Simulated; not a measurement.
## TaNbW under changes of volume

One of the cells (17.323 Å³/atom); the others are scaled copies at fixed shape and fractional positions:

```
CELL_PARAMETERS angstrom
0.00000 2.33712 6.88074
1.61582 0.00000 6.88074
1.61582 2.33712 0.00000
ATOMIC_POSITIONS crystal
W 0.33239 0.33239 0.66761
Ta 0.67106 0.67106 0.32894
Nb 0.99656 0.99656 0.00344
```

The cell comes from a database or a generator and needn't be the stable form of this composition.

- Program: an electronic-structure code
- Functional: LDA
- Potentials or basis: built-in PAW
- Cutoff: 420 eV (not typed: the program's choice for these potentials)
- k mesh: 10 × 10 × 10
- Occupations: fermi-dirac, width 0.05 eV
- Spin: no spin polarisation

```tsv
volume (Å³/atom)	energy over the lowest point (meV/atom)	pressure (GPa)	largest force (eV/Å)
16.283	1.40	3.3	0.298
16.630	0.00	-1.8	0.206
16.976	?	?	?
17.323	27.87	-10.7	0.097
17.669	55.23	-14.5	0.099
18.016	90.39	-17.9	0.141
18.362	132.58	-21.0	0.179
```

Task: What does the run at 16.976 Å³/atom give?

Result: Energy over the lowest point 9.15 meV/atom; pressure -6.5 GPa; largest force 0.127 eV/Å.

Worked out: A Birch-Murnaghan fit of order 3 (a polynomial in V^(-2/3)) to the other rows has its minimum at 16.50 Å³/atom with B0 = V·E''(V) = 241 GPa and B' = 3.8 at fixed shape and positions, which overstates the stiffness. It gives 9.15 meV/atom at 16.976 Å³/atom, against the run's 9.15, and -dE/dV = -6.5 GPa, against -6.5.

Energies are extrapolated to zero smearing.

Caveats: the PAW data sets come from PBE, with cores solved anew for the run's functional, which leaves a small shift of forces and pressure.

Run times: 7 timed runs behind this (LDA single point; inputs of 3 atoms) needed 9.5 to 15 s of wall time each (median 10 s), on 2 threads of Arm Neoverse V1. Launch command: `dft run input.yaml --threads 2 --pin off --max-ram 5632MiB --backend cpu --events-out ev --progress --plain --runs-dir out`. The hosts were shared with other jobs. The program was a development build.
